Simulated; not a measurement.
# RuRh: the effect of functional

Crystal: RuRh.

```xyz
2
Lattice="2.7274 0.0000 0.0000 -1.3637 2.3620 0.0000 0.0000 0.0000 4.3268" Properties=species:S:1:pos:R:3 pbc="T T T"
Rh    1.3637    0.7873    0.0000
Ru    0.0000    0.0000    2.1634
```

The cell comes from a database or a generator and needn't be the stable form of this composition.

The cell isn't the ideal one: volume scaled by 1.02.

Alike in all runs:

```yaml
Program: an electronic-structure code
Task: single point
Potentials_or_basis: all-electron LAPW, scalar-relativistic
Basis_error_allowed: 0.001 eV/atom
k_mesh: 11 × 11 × 6
Occupations: fermi-dirac, width 0.05 eV
Spin: no spin polarisation
```

```tsv
functional	cutoff	pressure (GPa)
LDA	277 eV (chosen from the basis error)	-17.2
PBEsol	277 eV (chosen from the basis error)	-11.4
r2SCAN	278 eV (chosen from the basis error)	?
```

What does the run with functional r2SCAN give?

Pressure -7.2 GPa.

Time and hardware: 3 timed runs behind this (inputs of 2 atoms) took 39 to 55 s of wall time each, on one thread of Intel Xeon at 2.7 GHz. The hosts were shared with other jobs. The program was a development build.
